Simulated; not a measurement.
# C₃H₁₀Si₂: inputs that go wrong

3 inputs were typed for C₃H₁₀Si₂. Each is run as it stands; the log then has to tell whether the result can be used.

The runs use an electronic-structure code, Gaussian basis; the settings change from run to run.

### Step 1. The geometry

The geometry comes from an earlier relaxation with PBE0-D4 in a triple-zeta def2 set; it is a stationary point, not always the lowest conformer.

SMILES `C[SiH2]/C=C/[SiH3]`, 15 atoms, charge 0, spin multiplicity 1.

Atoms are counted from 1 here; the program's logs count them from 0.

Bond lengths: C1–Si2 1.871 Å, C1–H6 1.092 Å, C1–H7 1.093 Å, C1–H8 1.093 Å, Si2–C3 1.867 Å, Si2–H9 1.491 Å, Si2–H10 1.490 Å, C3–C4 1.338 Å, C3–H11 1.092 Å, C4–Si5 1.863 Å, C4–H12 1.091 Å, Si5–H13 1.489 Å, Si5–H14 1.487 Å, Si5–H15 1.489 Å. Angles: Si2–C1–H6 110.8°, Si2–C1–H7 110.8°, Si2–C1–H8 110.8°, H6–C1–H7 108.1°, H6–C1–H8 108.3°, H7–C1–H8 107.9°, C1–Si2–C3 111.3°, C1–Si2–H9 109.2°, C1–Si2–H10 110.7°, C3–Si2–H9 109.4°, C3–Si2–H10 107.6°, H9–Si2–H10 108.6°, Si2–C3–C4 123.8°, Si2–C3–H11 118.2°, C4–C3–H11 118.0°, C3–C4–Si5 123.7°, C3–C4–H12 118.1°, Si5–C4–H12 118.2° and more.

### Step 2. Attempt 1

in.yaml

```yaml
crystal:
  periodic: [false, false, false]
  atoms:
    - {symbol: C, position_ang: [-0.893393, -0.302138, -1.208730]}
    - {symbol: Si, position_ang: [-0.943393, -0.602138, -1.258730]}
    - {symbol: C, position_ang: [0.397195, -0.337557, 0.012853]}
    - {symbol: C, position_ang: [1.131339, 0.777426, 0.100097]}
    - {symbol: Si, position_ang: [2.457997, 1.043852, 1.380357]}
    - {symbol: H, position_ang: [-2.886665, 0.039792, 0.139560]}
    - {symbol: H, position_ang: [-2.602067, -1.704451, 0.218623]}
    - {symbol: H, position_ang: [-3.388846, -1.003430, -1.200159]}
    - {symbol: H, position_ang: [-0.620200, -1.807385, -2.074935]}
    - {symbol: H, position_ang: [-0.955305, 0.588563, -2.153672]}
    - {symbol: H, position_ang: [0.589217, -1.134790, 0.734061]}
    - {symbol: H, position_ang: [0.943234, 1.575396, -0.620347]}
    - {symbol: H, position_ang: [3.777153, 1.283836, 0.733837]}
    - {symbol: H, position_ang: [2.543029, -0.163159, 2.244374]}
    - {symbol: H, position_ang: [2.148655, 2.232504, 2.221669]}
basis:
  gaussian: {orbitals: def2-SVPD}
hamiltonian: {xc: {name: r2SCAN}, dispersion: rvv10, pseudopotentials: {relativity: scalar}}
accuracy: high
```

Started as:

```console
$ dft run in.yaml --threads 4 --pin off --events-out ev --progress --plain --max-ram 10444MiB
```

The program printed:

```text
Functional definition: r2SCAN+rVV10
  name "r2SCAN+rVV10"
  cite "Furness, Kaplan, Ning, Perdew & Sun, J. Phys. Chem. Lett. 11, 8208 (2020) doi:10.1021/acs.jpclett.0c02405"
  cite "Furness, Kaplan, Ning, Perdew & Sun, J. Phys. Chem. Lett. 11, 9248 (2020) doi:10.1021/acs.jpclett.0c03077"
  cite "Vydrov & Van Voorhis, J. Chem. Phys. 133, 244103 (2010) doi:10.1063/1.3521275"
  cite "Sabatini, Gorni & de Gironcoli, Phys. Rev. B 87, 041108(R) (2013) doi:10.1103/PhysRevB.87.041108"
  cite "Ning et al., Phys. Rev. B 106, 075422 (2022) doi:10.1103/PhysRevB.106.075422"
  parent "r2scan"
  parameter k0 = 0.174
  parameter k1 = 0.065
  parameter a1 = 4.9479
  exchange = r2scan_x(k0 = k0, k1 = k1, a1 = a1)
  correlation = r2scan_c + rvv10(11.95, 0.0093)
3755 factors; integrals over basis functions are off by at most 3.9e-9 eV
mean field evaluation 1: about -18003.2862 eV, gradient 1.5e2 eV
mean field evaluation 2: about -17570.0671 eV, gradient 3.2e2 eV
mean field evaluation 4: about -17883.8206 eV, gradient 2.0e2 eV
mean field evaluation 8: about -18066.0915 eV, gradient 2.7e1 eV
mean field evaluation 16: about -18069.4522 eV, gradient 9.3e0 eV
mean field evaluation 32: about -18058.2754 eV, gradient 4.1e1 eV
mean field -18070.21955433 eV, -664.0683201870 hartree, gradient 2.7e-8 eV, S^2 0.000000; 5 other end points of the search recorded, 0 dependent functions left out
reference -18070.21955581 eV, -664.0683202414 hartree; 28, 28 occupied and 160, 160 virtual orbitals, 3755 factors
Total energy: -18070.21955581 eV, -664.0683202414 hartree
Relativity: scalar
```

Wall time 34 s (4 threads of INTEL XEON PLATINUM 8581C at 2.30GHz, shared host); peak memory 1.2 GiB.

Diagnosis: The run converged, but a converged run isn't a right one. One atom was put on top of another. The shortest distance is 0.31 Å (C1–Si2), against 1.09 Å in the relaxed molecule. Its energy is no property of the relaxed molecule. To mend it, restore the atom's position.

### Step 3. Attempt 2

in.yaml

```yaml
crystal:
  periodic: [false, false, false]
  atoms:
    - {symbol: C, position_ang: [-2.926718, -0.939747, -0.502307]}
    - {symbol: Si, position_ang: [-1.056600, -0.674395, -1.409778]}
    - {symbol: C, position_ang: [0.444858, -0.378064, 0.014396]}
    - {symbol: C, position_ang: [1.267100, 0.870717, 0.112109]}
    - {symbol: Si, position_ang: [2.752956, 1.169114, 1.545999]}
    - {symbol: H, position_ang: [-3.233065, 0.044567, 0.156307]}
    - {symbol: H, position_ang: [-2.914316, -1.908985, 0.244858]}
    - {symbol: H, position_ang: [-3.795507, -1.123842, -1.344178]}
    - {symbol: H, position_ang: [-0.694624, -2.024271, -2.323928]}
    - {symbol: H, position_ang: [-1.069942, 0.659191, -2.412112]}
    - {symbol: H, position_ang: [0.659923, -1.270965, 0.822148]}
    - {symbol: H, position_ang: [1.056422, 1.764443, -0.694789]}
    - {symbol: H, position_ang: [4.230411, 1.437896, 0.821898]}
    - {symbol: H, position_ang: [2.848192, -0.182738, 2.513699]}
    - {symbol: Xx, position_ang: [2.406493, 2.500405, 2.488269]}
basis:
  gaussian: {orbitals: 6-31G}
magnetization: {spin_polarized: true, initial_magnetization: 2}
hamiltonian: {xc: {name: rPW86-PBE}}
```

Same command.

The program printed:

```text
Error: YAML parse error: error: line 18 column 16: `Xx` is not an element symbol (H … Og, case-exact)
  --> <input>:18:16
   |
16 |     - {symbol: H, position_ang: [4.230411, 1.437896, 0.821898]}
17 |     - {symbol: H, position_ang: [2.848192, -0.182738, 2.513699]}
18 |     - {symbol: Xx, position_ang: [2.406493, 2.500405, 2.488269]}
   |                ^ `Xx` is not an element symbol (H … Og, case-exact)
19 | basis:
20 |   gaussian: {orbitals: 6-31G}
   |
```

It took 0.05 s on 4 threads of INTEL XEON PLATINUM 8581C at 2.30GHz, shared host.

What is wrong: The program refused the input. An element symbol is wrong. It also asks for charge 0 and multiplicity 3, another species or state than the molecule above. Its coordinates are also moved off the relaxed structure (shortest distance 1.22 Å, against 1.09 Å), and have to be restored too. Cure: correct the symbol, and set charge and spin to those of the species named.

### Step 4. Attempt 3

in.yaml

```yaml
crystal:
  periodic: [false, false, false]
  atoms:
    - {symbol: C, position_ang: [-2.640509, -0.844077, -0.470918]}
    - {symbol: Si, position_ang: [-0.922488, -0.612543, -1.224842]}
    - {symbol: C, position_ang: [0.390653, -0.361026, 0.004427]}
    - {symbol: C, position_ang: [1.161830, 0.757079, 0.088094]}
    - {symbol: Si, position_ang: [2.467572, 1.071897, 1.414168]}
    - {symbol: H, position_ang: [-2.893022, 0.003343, 0.159090]}
    - {symbol: h, position_ang: [-2.604251, -1.700184, 0.216874]}
    - {symbol: H, position_ang: [-3.346349, -0.961915, -1.175386]}
    - {symbol: H, position_ang: [-0.604472, -1.810997, -2.090226]}
    - {symbol: H, position_ang: [-1.001872, 0.575881, -2.171885]}
    - {symbol: H, position_ang: [0.618053, -1.123318, 0.751254]}
    - {symbol: H, position_ang: [0.969887, 1.584050, -0.605343]}
    - {symbol: H, position_ang: [3.788449, 1.286485, 0.741636]}
    - {symbol: H, position_ang: [2.534909, -0.188130, 2.229060]}
    - {symbol: H, position_ang: [2.134493, 2.289767, 2.186956]}
basis:
  gaussian: {orbitals: cc-pVTZ-DK, fitting: {mean_field: cc-pVTZ-jkfit}, final_grid: {core_spheres: 8, valence_spheres: 7, degree: 23}}
hamiltonian: {xc: {name: PBE-QIDH}}
output: {forces: true}
```

The command is unchanged.

The program printed:

```text
Error: YAML parse error: error: line 10 column 16: `h` is not an element symbol (H … Og, case-exact)
  --> <input>:10:16
   |
 8 |     - {symbol: Si, position_ang: [2.467572, 1.071897, 1.414168]}
 9 |     - {symbol: H, position_ang: [-2.893022, 0.003343, 0.159090]}
10 |     - {symbol: h, position_ang: [-2.604251, -1.700184, 0.216874]}
   |                ^ `h` is not an element symbol (H … Og, case-exact)
11 |     - {symbol: H, position_ang: [-3.346349, -0.961915, -1.175386]}
12 |     - {symbol: H, position_ang: [-0.604472, -1.810997, -2.090226]}
   |
```

It took 0.05 s on 4 threads of INTEL XEON PLATINUM 8581C at 2.30GHz, shared host.

Diagnosis: The program refused the input. An element symbol is wrong. Its coordinates are also moved off the relaxed structure (shortest distance 1.00 Å, against 1.09 Å), and have to be restored too. Fix: correct the symbol.

### Step 5. Summary

```
attempt                level      ended                               cause    time
      1     r2SCAN/def2-SVPD  converged  one atom was put on top of another    34 s
      2      rPW86-PBE/6-31G    refused          an element symbol is wrong  0.05 s
      3  PBE-QIDH/cc-pVTZ-DK    refused          an element symbol is wrong  0.05 s
```

**Reading.** 1 converged, 2 refused. A refusal costs next to no computing time. The dangerous case is the input that converges on a wrong geometry, charge, spin, basis or grid: often only a look at the input shows it.

Hardware used for the timed run behind this: 4 threads of Intel Xeon Platinum 8581C. The machine was shared with other jobs. The program was a development build.
